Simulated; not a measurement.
Program: an electronic-structure code.

Input file:

```yaml
crystal:
  lattice:
    - [5.623, 0.0, 0.0]
    - [0.0, 5.623, 0.0]
    - [0.0, 0.0, 9.058]
  atoms:
    - { symbol: In, position: [0.0004305, -0.03371471, 0.01677172] }
    - { symbol: P, position: [0.49557737, -0.03169808, 0.2696215] }
    - { symbol: S, position: [0.29513552, 0.21062954, 0.15076562] }
    - { symbol: S, position: [0.25754811, 0.66483787, 0.88624837] }
    - { symbol: S, position: [0.11498766, 0.27035517, 0.60940275] }
    - { symbol: S, position: [0.28273735, 0.76414272, 0.39889334] }
    - { symbol: In, position: [0.52542544, 0.43842836, 0.55031392] }
    - { symbol: P, position: [0.00405931, 0.52413927, 0.75313998] }
    - { symbol: S, position: [0.78540901, 0.76850301, 0.66269281] }
    - { symbol: S, position: [0.74640693, 0.17799634, 0.3701559] }
    - { symbol: S, position: [0.68327744, 0.73026805, 0.13804978] }
    - { symbol: S, position: [0.74746123, 0.30462163, 0.8829507] }
    - { symbol: "N", position: [0.57077983, 0.21067503, 0.76219801], spin: 0.33 }
magnetization:
  spin_polarized: true
basis:
  ecutwfc: 420.0
kpoints:
  mp_grid: { grid: [2, 2, 1] }
hamiltonian:
  xc: pbe
  dispersion: d3bj
scf:
  occupations: { method: gaussian, width: 0.02 }
  lower_state_search: "off"
  max_iter: 72
neb:
  images: 5
  f_tol: 0.05
  initial_path: idpp
  max_iterations: 8
  final_atoms:
    - { symbol: In, position: [0.04824154, 0.04726788, -0.02474808] }
    - { symbol: P, position: [0.51878856, 0.01704015, 0.25588473] }
    - { symbol: S, position: [0.3085565, 0.26777444, 0.15573087] }
    - { symbol: S, position: [0.21607127, 0.63674189, 0.91592553] }
    - { symbol: S, position: [0.18234595, 0.26879673, 0.64277325] }
    - { symbol: S, position: [0.27665291, 0.81629122, 0.37471177] }
    - { symbol: In, position: [0.52098172, 0.5212985, 0.50848523] }
    - { symbol: P, position: [-0.03776067, 0.52568158, 0.77222723] }
    - { symbol: S, position: [0.82211445, 0.77901177, 0.63880718] }
    - { symbol: S, position: [0.75732092, 0.20457983, 0.38707544] }
    - { symbol: S, position: [0.72243757, 0.80426804, 0.12621067] }
    - { symbol: S, position: [0.71792712, 0.30721697, 0.86294126] }
  order_check: false
```

Run as:

```bash
$ dft run input.yaml --threads 1 --pin off --max-ram 3072MiB --backend cpu --events-out ev --progress --plain --runs-dir out
```

Q: What does the program answer?

A: The program refused the input.

```
Error: invalid value for `neb.final_atoms`: lists 12 atoms but crystal.atoms has 13 — the final endpoint must contain the same atoms in the same order
```

Cost: the PBE-D3(BJ) path search behind this (13 atoms in its input) lasted 0.03 s of wall time on one thread of Intel Xeon Platinum 8488C (Sapphire Rapids). The host was shared, and the program was a development build.
